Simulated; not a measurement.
# SrAg5: a trial structure relaxed, part 3 of 3

Where does SrAg5 go from the start given, structure reported for this formula (P6/mmm, No. 191)?

DFT PBE, scalar-relativistic, plane waves, PAW. The steps go on from the part before.

## Step 4: Changing settings: hubbard.sites [{species: Ag, l: d, u_eff: 6.0}], hubbard.double_counting fll

Contents of input.yaml:

```yaml
crystal:
  lattice:
    - [5.7463040276, 0.0, 0.0]
    - [-2.8731520138, 4.9764452658, 0.0]
    - [0.0, 0.0, 4.680684679]
  atoms:
    - { symbol: Sr, position: [0.0, 0.0, 0.0] }
    - { symbol: Ag, position: [0.3333333333, 0.6666666667, 0.0] }
    - { symbol: Ag, position: [0.6666666667, 0.3333333333, 0.0] }
    - { symbol: Ag, position: [0.5, 0.0, 0.5] }
    - { symbol: Ag, position: [0.5, 0.5, 0.5] }
    - { symbol: Ag, position: [0.0, 0.5, 0.5] }
basis:
  ecutwfc: 420
kpoints:
  mp_grid: { grid: [12, 12, 8] }
hamiltonian:
  xc: pbe
  hubbard: { sites: [{ species: Ag, l: d, u_eff: 6.0 }], double_counting: fll }
scf:
  occupations: { method: gaussian, width: 0.1 }
output:
  forces: true
  eigenvalues: true
  stress: true
```

The run is started by

```bash
dft run input.yaml --threads 1 --pin off --max-ram 2560MiB --backend cpu --events-out ev --progress --plain --runs-dir out
```

What it wrote, cut to the lines that bear on the results:

```text
Warning: RAYON_NUM_THREADS=1 ignored (pool sized by the plan → 1); use --threads N
Sr: projections on atomic orbitals take those of the free atom [Ar 3d10] 4s2 4p6 5s2, of charge +0.00 (hamiltonian.pseudopotentials.projection_atoms); the dataset's partial waves leave at most 2.8e-6 of an orbital's norm unspanned inside its sphere
[...]
  atom   3  Ag     0.00000000    -0.00000000     0.00000000
  atom   4  Ag     0.00000000     0.00000000     0.00000000
  atom   5  Ag     0.00000000     0.00000000     0.00000000
  atom   6  Ag     0.00000000     0.00000000     0.00000000
[...]
--- Stress (GPa, compression-positive) ---
        1.691224      -0.000000       0.000000
       -0.000000       1.691224       0.000000
        0.000000       0.000000       2.030764
  P = ⅓ Tr σ = 1.8044 GPa (18.044 kbar)
--- Band table (eV; the first three rows and the last of 95) ---
[...]
Occupation matrices written to <dir>
```

It took 66 s on 1 thread of Arm Neoverse V1, shared host; peak memory 1.1 GiB.

| run | ending | energy change | pressure (GPa) | gap (eV) | force (eV/Å) | cycles | time |
| --- | --- | --- | --- | --- | --- | --- | --- |
| step 3 | converged | 0 | 0.0 | 0.00 | 0.00 | - | 4.6 min |
| variant | converged | +221.6 meV/atom (U changed: no physical gain or loss) | 1.8 | 0.00 | 0.00 | 10 | 66 s |

Changing the Hubbard U moves the energy by +221.6 meV/atom, and the pressure goes from 0.0 to 1.8 GPa. The U term adds an energy of its own, so the shift says nothing about which run is better.

## Step 5: Results

The summary covers parts 1 to 3. Changes of volume or cell count from the first structure of part 1.

Formation energies count from the elements, computed with the same settings in runs not shown here.

```
                          quantity                                                                       value
                              cell  a = 5.746 Å, b = 5.746 Å, c = 4.681 Å, α = 90.00°, β = 90.00°, γ = 120.00°
                       space group                                                            P6/mmm (No. 191)
                            volume                                                               22.31 Å³/atom
                   gap on the mesh                                                                none (metal)
formation energy from the elements                                                              -0.201 eV/atom
```

**Reading.** The space group stayed P6/mmm, and from the first guess the volume went from 21.47 to 22.31 Å³/atom. With -0.20 eV/atom it lies under the elements, which doesn't yet make it stable against other compounds of them.
